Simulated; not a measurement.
# C₂H₆F₂Si: a spread of methods and bases, part 2 of 2

Gaussian basis; the settings change from run to run.

## 7. PBE0-DH/x2c-TZVPPall

Set apart from the defaults: coordinates scaled by 1.05, high accuracy.

in.yaml reads:

```yaml
crystal:
  periodic: [false, false, false]
  atoms:
    - {symbol: C, position_ang: [-1.631791, 0.243765, 0.260688]}
    - {symbol: Si, position_ang: [0.099048, 0.286602, -0.607555]}
    - {symbol: C, position_ang: [1.549720, -0.552014, 0.363916]}
    - {symbol: F, position_ang: [-0.035126, -0.444620, -2.109287]}
    - {symbol: F, position_ang: [0.508184, 1.882904, -0.911380]}
    - {symbol: H, position_ang: [-1.594149, 0.780666, 1.273868]}
    - {symbol: H, position_ang: [-1.971849, -0.836987, 0.441101]}
    - {symbol: H, position_ang: [-2.421155, 0.762900, -0.389716]}
    - {symbol: H, position_ang: [1.707334, -0.045065, 1.380958]}
    - {symbol: H, position_ang: [2.528493, -0.475204, -0.229149]}
    - {symbol: H, position_ang: [1.329751, -1.662795, 0.548291]}
basis:
  gaussian: {orbitals: x2c-TZVPPall}
hamiltonian: {xc: {name: PBE0-DH}}
accuracy: high
```

On the command line:

```bash
dft run in.yaml --threads 4 --pin off --events-out ev --progress --plain --max-ram 10444MiB
```

The log of the run, cut to the lines that bear on the results:

```text
Functional definition: PBE0-DH
  name "PBE0-DH"
  cite "Brémond & Adamo, J. Chem. Phys. 135, 024106 (2011) doi:10.1063/1.3604569"
  cite "Perdew, Burke & Ernzerhof, Phys. Rev. Lett. 77, 3865 (1996) doi:10.1103/PhysRevLett.77.3865"
[...]
4382 factors; integrals over basis functions are off by at most 2.8e-8 eV
[...]
mean field -15497.24483823 eV, -569.5132433952 hartree, gradient 1.8e-8 eV, S^2 0.000000; 0 other end points of the search recorded, 0 dependent functions left out
9 core orbitals not correlated: weight in the atoms' cores, before any rotation towards them, 1.000 or more for the frozen orbitals, at most 0.000 for the correlated occupied ones
reference -15497.24484017 eV, -569.5132434665 hartree; 16, 16 occupied and 225, 225 virtual orbitals, 4382 factors
second order -32.27134168 eV of doubles, -0.00000000 eV of singles
Total energy: -15501.27875788 eV, -569.6614872080 hartree
Relativity: scalar
```

Run time: 18 s. Hardware: 4 threads of Arm Neoverse V2, shared host; peak memory 1.8 GiB.

## 8. BCCD(T)/6-31++G**

Options: atoms shaken by 0.03 Å, 4 DIIS vectors, high accuracy.

in.yaml reads:

```yaml
crystal:
  periodic: [false, false, false]
  atoms:
    - {symbol: C, position_ang: [-1.539803, 0.210519, 0.336523]}
    - {symbol: Si, position_ang: [0.063687, 0.303610, -0.563588]}
    - {symbol: C, position_ang: [1.415609, -0.515588, 0.376197]}
    - {symbol: F, position_ang: [-0.066065, -0.522751, -2.046785]}
    - {symbol: F, position_ang: [0.438846, 1.812505, -0.905660]}
    - {symbol: H, position_ang: [-1.496406, 0.760655, 1.265239]}
    - {symbol: H, position_ang: [-1.874104, -0.811485, 0.468602]}
    - {symbol: H, position_ang: [-2.218087, 0.716273, -0.409175]}
    - {symbol: H, position_ang: [1.655167, -0.017678, 1.342111]}
    - {symbol: H, position_ang: [2.411361, -0.492951, -0.176298]}
    - {symbol: H, position_ang: [1.238707, -1.615666, 0.507980]}
basis:
  gaussian: {orbitals: "6-31++G**"}
hamiltonian: {xc: {name: HF}}
correlation: {method: bccd_t, diis_vectors: 4}
accuracy: high
```

Same command.

The log of the run, cut to the lines that bear on the results:

```text
Functional definition: HF
  name "HF"
  cite "Fock, Z. Phys. 61, 126 (1930) doi:10.1007/BF01340294"
  parent pbe
[...]
2929 factors; integrals over basis functions are off by at most 3.7e-9 eV
[...]
mean field -15434.15254523 eV, -567.1946443930 hartree, gradient 1.9e-8 eV, S^2 0.000000; 0 other end points of the search recorded, 0 dependent functions left out
9 core orbitals not correlated: weight in the atoms' cores, before any rotation towards them, 1.000 or more for the frozen orbitals, at most 0.000 for the correlated occupied ones
reference -15434.15254523 eV, -567.1946443930 hartree; 16, 16 occupied and 110, 110 virtual orbitals, 2929 factors
second order -20.27363641 eV of doubles, -0.00000000 eV of singles
cycle   1  -20.62144957 eV  change   -3.5e-1 eV  update   1.1e-1
[...]
cycle  20  -21.21738393 eV  change  -8.6e-10 eV  update   2.2e-9
perturbative correction -0.59742973 eV, -0.0219551375 hartree
Total energy: -15455.96735889 eV, -567.9963240081 hartree
```

It took 48 s on 4 threads of Arm Neoverse V2, shared host; peak memory 2.5 GiB.

## 9. BHLYP/def2-TZVPP

Set apart from the defaults: multiplicity 3.

in.yaml reads:

```yaml
crystal:
  periodic: [false, false, false]
  atoms:
    - {symbol: C, position_ang: [-1.554087, 0.232157, 0.248275]}
    - {symbol: Si, position_ang: [0.094332, 0.272954, -0.578624]}
    - {symbol: C, position_ang: [1.475924, -0.525728, 0.346587]}
    - {symbol: F, position_ang: [-0.033453, -0.423448, -2.008845]}
    - {symbol: F, position_ang: [0.483984, 1.793242, -0.867981]}
    - {symbol: H, position_ang: [-1.518237, 0.743491, 1.213208]}
    - {symbol: H, position_ang: [-1.877951, -0.797131, 0.420096]}
    - {symbol: H, position_ang: [-2.305862, 0.726571, -0.371158]}
    - {symbol: H, position_ang: [1.626032, -0.042919, 1.315198]}
    - {symbol: H, position_ang: [2.408089, -0.452575, -0.218238]}
    - {symbol: H, position_ang: [1.266430, -1.583614, 0.522181]}
basis:
  gaussian: {orbitals: def2-TZVPP}
magnetization: {spin_polarized: true, initial_magnetization: 2}
hamiltonian: {xc: {name: BHLYP}}
output: {forces: true}
```

Same command.

The log of the run, cut to the lines that bear on the results:

```text
Functional definition: BHLYP
  name "BHLYP"
  cite "Becke, J. Chem. Phys. 98, 1372 (1993) doi:10.1063/1.464304"
  cite "Becke, Phys. Rev. A 38, 3098 (1988) doi:10.1103/PhysRevA.38.3098"
  cite "Lee, Yang & Parr, Phys. Rev. B 37, 785 (1988) doi:10.1103/PhysRevB.37.785"
[...]
1456 factors; their error is unknown
[...]
mean field -15479.56351153 eV, -568.8634666237 hartree, gradient 1.2e-5 eV, S^2 2.011748; 6 other end points of the search recorded, 0 dependent functions left out
[...]
reference -15479.56371458 eV, -568.8634740855 hartree; 26, 24 occupied and 224, 226 virtual orbitals, 1456 factors
Total energy: -15479.56371458 eV, -568.8634740855 hartree
Atom 0 at    -1.554087     0.232157     0.248275 Å, force    -2.988939    -0.448859     2.227706 eV/Å
Atom 1 at     0.094332     0.272954    -0.578624 Å, force     0.455423     1.432584    -2.990382 eV/Å
Atom 2 at     1.475924    -0.525728     0.346587 Å, force     2.284324    -1.767808     2.398772 eV/Å
Atom 3 at    -0.033453    -0.423448    -2.008845 Å, force     0.109658     0.582809     1.112830 eV/Å
Atom 4 at     0.483984     1.793242    -0.867981 Å, force    -0.308273    -1.207621     0.191400 eV/Å
Atom 5 at    -1.518237     0.743491     1.213208 Å, force     0.735465    -0.032286    -0.130162 eV/Å
Atom 6 at    -1.877951    -0.797131     0.420096 Å, force     0.709902    -0.142114    -0.186651 eV/Å
Atom 7 at    -2.305862     0.726571    -0.371158 Å, force     0.164396     0.532222    -1.108391 eV/Å
Atom 8 at     1.626032    -0.042919     1.315198 Å, force    -0.654726     0.315443    -0.175264 eV/Å
Atom 9 at     2.408089    -0.452575    -0.218238 Å, force     0.173166     0.529942    -1.108098 eV/Å
Atom 10 at     1.266430    -1.583614     0.522181 Å, force    -0.680395     0.205687    -0.231761 eV/Å
Dipole moment:    -0.014787    -0.046550     0.097168 e Å
```

Wall time 19 s (4 threads of Arm Neoverse V2, shared host); peak memory 1.2 GiB.

Largest force 3.755 eV/Å, dipole 0.52 D, ⟨S²⟩ 2.012.

## 10. wB97X-V/cc-pVTZ

This run has finite nuclei.

in.yaml: that of step 9 with these lines changed.

```diff
@@ -15,5 +15,4 @@
 basis:
-  gaussian: {orbitals: def2-TZVPP}
-magnetization: {spin_polarized: true, initial_magnetization: 2}
-hamiltonian: {xc: {name: BHLYP}}
+  gaussian: {orbitals: cc-pVTZ, nuclear_model: gaussian}
+hamiltonian: {xc: {name: wB97X-V}}
 output: {forces: true}
```

Same command.

The log of the run, cut to the lines that bear on the results:

```text
Functional definition: wB97X-V
  name "wB97X-V"
  cite "Mardirossian & Head-Gordon, Phys. Chem. Chem. Phys. 16, 9904 (2014) doi:10.1039/C3CP54374A"
  cite "Becke, J. Chem. Phys. 107, 8554 (1997) doi:10.1063/1.475007"
  cite "Vydrov & Van Voorhis, J. Chem. Phys. 133, 244103 (2010) doi:10.1063/1.3521275"
[...]
      + integral(e_c_pw_opposite_spin*poly(b97_u_opposite, cos0, cos1)) + vv10(b, c)
1264 factors; their error is unknown
310 factors; integrals over basis functions are off by at most 7.0e-6 eV
[...]
mean field -15487.42452050 eV, -569.1523533748 hartree, gradient 3.2e-5 eV, S^2 0.000000; 0 other end points of the search recorded, 0 dependent functions left out
[...]
reference -15487.42451863 eV, -569.1523533062 hartree; 25, 25 occupied and 213, 213 virtual orbitals, 1264 factors
Total energy: -15487.42451863 eV, -569.1523533062 hartree
[...]
Atom 1 at     0.094332     0.272954    -0.578624 Å, force    -0.046125    -0.145001     0.302556 eV/Å
Atom 2 at     1.475924    -0.525728     0.346587 Å, force     0.105192    -0.060266     0.069388 eV/Å
Atom 3 at    -0.033453    -0.423448    -2.008845 Å, force    -0.037740    -0.203929    -0.408836 eV/Å
Atom 4 at     0.483984     1.793242    -0.867981 Å, force     0.112007     0.437570    -0.078695 eV/Å
Atom 5 at    -1.518237     0.743491     1.213208 Å, force    -0.008791     0.008379     0.023030 eV/Å
Atom 6 at    -1.877951    -0.797131     0.420096 Å, force    -0.015222    -0.019168     0.008856 eV/Å
Atom 7 at    -2.305862     0.726571    -0.371158 Å, force    -0.014715     0.006594    -0.006160 eV/Å
Atom 8 at     1.626032    -0.042919     1.315198 Å, force     0.010267     0.003614     0.023634 eV/Å
Atom 9 at     2.408089    -0.452575    -0.218238 Å, force     0.016406    -0.001189    -0.005134 eV/Å
Atom 10 at     1.266430    -1.583614     0.522181 Å, force     0.003833    -0.023944     0.009464 eV/Å
Dipole moment:    -0.064270    -0.202213     0.422051 e Å
```

It took 8 s on 4 threads of Arm Neoverse V2, shared host; peak memory 0.79 GiB.

Largest force 0.458 eV/Å, dipole 2.27 D.

## 11. All runs side by side

| level | charge | multiplicity | geometry | functions | energy (eV) | time |
| --- | --- | --- | --- | --- | --- | --- |
| LC-wPBE/6-31++G** | 0 | 1 | relaxed | 135 | -15481.158 | 0.9 s |
| wB97X-V/def2-mTZVPP | 0 | 1 | relaxed | 143 | -15487.431 | 5 s |
| PBE-QIDH/aug-cc-pVDZ | 0 | 1 | relaxed, point charge | 173 | -15472.623 | 6 s |
| PBE0/aug-cc-pVDZ | 1 | 2 | shaken | 173 | -15465.786 | 4.3 s |
| revPBE0/cc-pVTZ | 0 | 1 | relaxed | 238 | -15486.423 | 2.1 s |
| PBE0-DH/x2c-TZVPPall | 0 | 1 | scaled | 250 | -15501.279 | 18 s |
| BCCD(T)/6-31++G** | 0 | 1 | shaken | 135 | -15455.967 | 48 s |
| BHLYP/def2-TZVPP | 0 | 3 | relaxed | 250 | -15479.564 | 19 s |
| wB97X-V/cc-pVTZ | 0 | 1 | relaxed | 238 | -15487.425 | 8 s |

## 12. Summary of results

This closing draws on all 2 parts.

| quantity | value |
| --- | --- |
| runs | 9 |
| quickest | LC-wPBE/6-31++G**, 0.9 s |
| slowest | BCCD(T)/6-31++G**, 48 s |
| spread of total energies, same state and geometry | 6.3 eV |
| dipole, same state and geometry | 2.27 to 2.53 D |

BCCD(T)/6-31++G** took 53 times as long as LC-wPBE/6-31++G**. The jobs differ in tasks and options as well as level. The totals spread over 6 eV; they can't be compared across methods or bases. At the PBE0-D4/def2-TZVP geometry and in the same state, runs without warnings or point charges leave forces up to 1.04 eV/Å (LC-wPBE/6-31++G**). At that geometry and state the dipole changes by 11 % between the lowest and highest value.
